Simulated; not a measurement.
# Ti5O9: a trial structure relaxed

Aim: relax Ti5O9 from this start, structure listed in a database for this formula (P-1, No. 2), and see where it ends.

Method: DFT PBE, scalar-relativistic, plane waves, PAW.

## (1) Starting point

It takes space group P-1 (No. 2, triclinic). Conventional cell: a = 5.584 Å, b = 7.124 Å, c = 8.487 Å, α = 69.67°, β = 75.38°, γ = 71.45°. Around Ti (site symmetry 1) lie 6 O at 1.84 to 2.21 Å. Ti (site symmetry 1) has 6 O at 1.85 to 2.17 Å as nearest neighbours. Around Ti (site symmetry 1) lie 6 O at 1.90 to 2.10 Å. Around Ti (site symmetry 1) lie 6 O at 1.91 to 2.10 Å. Around Ti (site symmetry -1) lie 6 O at 1.97 to 2.01 Å. Around Ti (site symmetry -1) lie 6 O at 1.96 to 2.03 Å. O (site symmetry 1) has 4 Ti at 1.97 to 2.21 Å as nearest neighbours. Around O (site symmetry 1) lie 3 Ti at 1.84 to 2.10 Å. Only part of the 15 independent sites is listed.

Structure file:

```cif
data_structure
_symmetry_space_group_name_H-M 'P-1'
_symmetry_Int_Tables_number 2
_cell_length_a 5.5841
_cell_length_b 7.1242
_cell_length_c 8.4865
_cell_angle_alpha 69.668
_cell_angle_beta 75.378
_cell_angle_gamma 71.454
_cell_volume 296.29
loop_
_atom_site_label
_atom_site_type_symbol
_atom_site_symmetry_multiplicity
_atom_site_Wyckoff_symbol
_atom_site_fract_x
_atom_site_fract_y
_atom_site_fract_z
_atom_site_occupancy
Ti1 Ti 2 i 0.72809 0.32562 0.42382 1
Ti2 Ti 2 i 0.71723 0.82906 0.41800 1
Ti3 Ti 2 i 0.34758 0.65603 0.20387 1
Ti4 Ti 2 i 0.34879 0.15572 0.20688 1
Ti5 Ti 1 a 0.00000 0.00000 0.00000 1
Ti6 Ti 1 c 0.00000 0.50000 0.00000 1
O1 O 2 i 0.31265 0.46919 0.45806 1
O2 O 2 i 0.07194 0.19570 0.41945 1
O3 O 2 i 0.58500 0.13496 0.36742 1
O4 O 2 i 0.40792 0.84520 0.32514 1
O5 O 2 i 0.98318 0.80756 0.23899 1
O6 O 2 i 0.37494 0.85280 0.97918 1
O7 O 2 i 0.91826 0.80313 0.91882 1
O8 O 2 i 0.74029 0.53802 0.86337 1
O9 O 2 i 0.28332 0.48827 0.79651 1
```

(A quick probe on a coarse mesh, which set the mesh and smearing, is not shown.)

## (3) Relaxing cell and atoms

File input.yaml:

```yaml
crystal:
  lattice:
    - [5.5840615662, 0.0, 0.0]
    - [2.2660112014, 6.7542384003, 0.0]
    - [2.1423393913, 2.391429396, 7.8557127117]
  atoms:
    - { symbol: Ti, position: [0.72809377, 0.32562228, 0.42381976] }
    - { symbol: Ti, position: [0.27190623, 0.67437772, 0.57618024] }
    - { symbol: Ti, position: [0.71723356, 0.82906144, 0.41800484], spin: 0.14 }
    - { symbol: Ti, position: [0.28276644, 0.17093856, 0.58199516], spin: 0.14 }
    - { symbol: Ti, position: [0.34757932, 0.65602955, 0.20386576], spin: 0.24 }
    - { symbol: Ti, position: [0.65242068, 0.34397045, 0.79613424], spin: 0.24 }
    - { symbol: Ti, position: [0.34879164, 0.15571727, 0.20688385], spin: 0.23 }
    - { symbol: Ti, position: [0.65120836, 0.84428273, 0.79311615], spin: 0.23 }
    - { symbol: Ti, position: [0.0, 0.0, 0.0], spin: 0.39 }
    - { symbol: Ti, position: [0.0, 0.5, 0.0], spin: 0.22 }
    - { symbol: O, position: [0.31265012, 0.46918873, 0.4580562] }
    - { symbol: O, position: [0.68734988, 0.53081127, 0.5419438] }
    - { symbol: O, position: [0.07193826, 0.19569563, 0.41944708] }
    - { symbol: O, position: [0.92806174, 0.80430437, 0.58055292] }
    - { symbol: O, position: [0.58499966, 0.1349582, 0.36742024] }
    - { symbol: O, position: [0.41500034, 0.8650418, 0.63257976] }
    - { symbol: O, position: [0.40791838, 0.84520294, 0.32514111] }
    - { symbol: O, position: [0.59208162, 0.15479706, 0.67485889] }
    - { symbol: O, position: [0.98317719, 0.80755937, 0.23898572] }
    - { symbol: O, position: [0.01682281, 0.19244063, 0.76101428] }
    - { symbol: O, position: [0.3749365, 0.85280379, 0.97917765] }
    - { symbol: O, position: [0.6250635, 0.14719621, 0.02082235] }
    - { symbol: O, position: [0.91826142, 0.80312658, 0.91881504] }
    - { symbol: O, position: [0.08173858, 0.19687342, 0.08118496] }
    - { symbol: O, position: [0.74029451, 0.5380185, 0.86337226] }
    - { symbol: O, position: [0.25970549, 0.4619815, 0.13662774] }
    - { symbol: O, position: [0.28332002, 0.4882684, 0.79651404] }
    - { symbol: O, position: [0.71667998, 0.5117316, 0.20348596] }
basis:
  ecutwfc: 420
kpoints:
  mp_grid: { grid: [8, 6, 6] }
hamiltonian:
  xc: pbe
scf:
  occupations: { method: gaussian, width: 0.1 }
output:
  forces: true
  stress: true
  eigenvalues: true
  populations: true
magnetization:
  spin_polarized: true
relax:
  adjacent_minimum: "off"
  f_tol: 0.01
  max_steps: 80
  cell: { stress_tol: 0.05 }
```

Run with:

```
> dft run input.yaml --threads 8 --pin off --max-ram 20480MiB --backend cpu --events-out ev --progress --plain --runs-dir out
```

What does the calculation give?

The runs gave:

Formation energies count from the elements, computed with the same settings in runs not shown here.

| quantity | value |
| --- | --- |
| cell | a = 5.611 Å, b = 7.171 Å, c = 8.543 Å, α = 69.49°, β = 75.21°, γ = 71.28° |
| space group | P-1 (No. 2) |
| volume | 10.75 Å³/atom |
| gap on the mesh | none (metal) |
| formation energy from the elements | -2.987 eV/atom |
| largest moment | 0.36 μB |

The space group stayed P-1, and from the first guess the volume went from 10.58 to 10.75 Å³/atom. With -2.99 eV/atom it lies under the elements, which doesn't yet make it stable against other compounds of them.

Wall times with 28 atoms in the input: PBE single point, 43 s; PBE cell relaxation, 37 min. They ran on 8 threads of Arm Neoverse V1. This isn't a like-for-like benchmark. The hosts were shared, so the times are rough. The program was a development build.
